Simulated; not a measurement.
# LaReN3 (Pm-3m): scan of the energy under strain in Python

A script is to give a scan of the energy under strain; the system is LaReN3 (Pm-3m).

All numbers are computed with the Python package of the program. Level of theory: DFT r2SCAN, plane waves, PAW.

### 1 The system

The structure is cubic, space group Pm-3m (No. 221). The conventional cell has a = 3.955 Å, b = 3.955 Å, c = 3.955 Å, α = 90.00°, β = 90.00°, γ = 90.00°. La (site symmetry m-3m) has 12 N at 2.80 Å as nearest neighbours. Around Re (site symmetry m-3m) lie 6 N at 1.98 Å. N (site symmetry 4/mmm) has 2 Re at 1.98 Å and 4 La at 2.80 Å as nearest neighbours.

The script holds or builds the structure itself.

### 2 The code

run_strain.py

```python
import dft as az
import matplotlib.pyplot as plt
import numpy as np

SMEARING = "Gaussian"
XC = "r2scan"
CUTOFF = 520
MESH = (9, 9, 9)

vectors0 = np.array([
    [3.954893, 0.0, 0.0],
    [0.0, 3.954893, 0.0],
    [0.0, 0.0, 3.954893],
])
sites = [
    ("La", (0.0, 0.0, 0.0)),
    ("Re", (0.5, 0.5, 0.5)),
    ("N", (0.0, 0.5, 0.5)),
    ("N", (0.5, 0.0, 0.5)),
    ("N", (0.5, 0.5, 0.0)),
]


def crystal_on(cell):
    crystal = az.Crystal(lattice=az.Lattice.of(cell))
    for symbol, position in sites:
        crystal = crystal.atom(symbol, position)
    return crystal


def main() -> None:
    values = np.linspace(-0.05, 0.05, 5)
    energies = []
    for d in values:
        strain = np.diag([d, d, 0])
        cell = vectors0 @ (np.eye(3) + strain)
        calculation = (
            crystal_on(cell).calculation()
            .occupations(SMEARING, width=150 * az.meV)
            .functional(XC)
            .basis(CUTOFF)
            .kpoints(*MESH)
            .stress()
        )
        rep = calculation.run(threads=1).report
        energies.append(rep["free_energy_ev"] / len(sites))
        s = rep["stress_gpa"]
        print(f"d = {d:+.4f}  stress xx yy zz xy (GPa, compression positive): {s[0][0]:8.3f} {s[1][1]:8.3f} {s[2][2]:8.3f} {s[0][1]:8.3f}")
    energies = np.array(energies)

    for value, e in zip(values, energies):
        print(f"strain {value:7.3f}   E - Emin = {1000 * (e - energies.min()):9.3f} meV/atom")
    plt.figure(figsize=(4.5, 3))
    plt.plot(values, 1000 * (energies - energies.min()), "o-")
    plt.xlabel("strain")
    plt.ylabel("meV/atom")
    plt.tight_layout()
    plt.savefig("strain.png", dpi=100)
    curvature = 2 * np.polyfit(values, energies, 3)[1]
    volume = abs(np.linalg.det(vectors0)) / len(sites)
    print(f"d2E/dd2 over the volume: {curvature / volume * 160.21766:.1f} GPa")


if __name__ == "__main__":
    main()
```

### 3 The input behind the calls

The package turns the script's settings into the engine's input (first run):

```yaml
crystal:
  lattice:
    - [3.75714835, 0.0, 0.0]
    - [0.0, 3.75714835, 0.0]
    - [0.0, 0.0, 3.954893]
  atoms:
    - { symbol: La, position: [0.0, 0.0, 0.0] }
    - { symbol: Re, position: [0.5, 0.5, 0.5] }
    - { symbol: "N", position: [0.0, 0.5, 0.5] }
    - { symbol: "N", position: [0.5, 0.0, 0.5] }
    - { symbol: "N", position: [0.5, 0.5, 0.0] }
basis:
  ecutwfc: 520.0
kpoints:
  mp_grid:
    grid: [9, 9, 9]
hamiltonian:
  xc: r2scan
scf:
  occupations:
    method: gaussian
    width: 0.15
output:
  stress: true
```

### 4 The run

Run with:

```
python run_strain.py
```

The log of the run:

```text
d = -0.0500  stress xx yy zz xy (GPa, compression positive):   39.446   39.446   19.216    0.000
d = -0.0250  stress xx yy zz xy (GPa, compression positive):   14.977   14.977    8.269    0.000
d = +0.0000  stress xx yy zz xy (GPa, compression positive):   -2.348   -2.348   -2.348    0.000
d = +0.0250  stress xx yy zz xy (GPa, compression positive):  -14.956  -14.956  -11.106    0.000
d = +0.0500  stress xx yy zz xy (GPa, compression positive):  -24.422  -24.422  -17.246    0.000
strain  -0.050   E - Emin =   120.410 meV/atom
strain  -0.025   E - Emin =    22.070 meV/atom
strain   0.000   E - Emin =     0.000 meV/atom
strain   0.025   E - Emin =    35.123 meV/atom
strain   0.050   E - Emin =   115.007 meV/atom
d2E/dd2 over the volume: 1224.4 GPa
```

It took 91 s on 1 thread of Arm Neoverse V1, shared host; peak memory 0.69 GiB.

### 5 What changed from run to run

The engine's inputs for some of the other runs:

Run 2, against run 1:

```diff
@@ -3,2 +3,2 @@
-    - [3.75714835, 0.0, 0.0]
-    - [0.0, 3.75714835, 0.0]
+    - [3.8560206750000003, 0.0, 0.0]
+    - [0.0, 3.8560206750000003, 0.0]
```

Run 3, against run 1:

```diff
@@ -3,2 +3,2 @@
-    - [3.75714835, 0.0, 0.0]
-    - [0.0, 3.75714835, 0.0]
+    - [3.954893, 0.0, 0.0]
+    - [0.0, 3.954893, 0.0]
```

Run 4, against run 1:

```diff
@@ -3,2 +3,2 @@
-    - [3.75714835, 0.0, 0.0]
-    - [0.0, 3.75714835, 0.0]
+    - [4.053765325, 0.0, 0.0]
+    - [0.0, 4.053765325, 0.0]
```

### 6 What each run gave

From the records of these 5 runs:

```tsv
run	strain	energy from run 3 (meV/atom)	pressure (GPa)	SCF cycles	CPU time (s)
1	-0.050	120.41	32.70	8	18
2	-0.025	22.07	12.74	8	18
3	0.000	0.00	-2.35	8	9.1
4	0.025	35.12	-13.67	8	20
5	0.050	115.01	-22.03	9	22
```

Energies are free energies F = E - TS of the smeared occupations. 

### 7 Summary of results

| quantity | value |
| --- | --- |
| curvature under the strain | 1224.4 GPa |
| runs compared | 5 |
| range of energy | 120.41 meV/atom |
| lowest point, strain | 0.000 |

What this shows: Against the unstrained cell the energy per atom changes by +120.41 meV at one end of the scan and +115.01 meV at the other, and its second derivative over the volume is 1224.4 GPa. Caveats:
- The run is spin-unpolarised.
- The curvature belongs to this strain pattern and to the cell's stress; it equals a single elastic constant only for simple patterns.
- In a metal a curvature from energy changes of a few meV or less hangs on mesh and smearing, in size and even in sign.
- Spin-orbit coupling, which matters for elements this heavy, is left out.
- The structure comes from a database of computed cells and needn't be a stable or known phase.
- The ions keep their fractional positions (clamped ions).
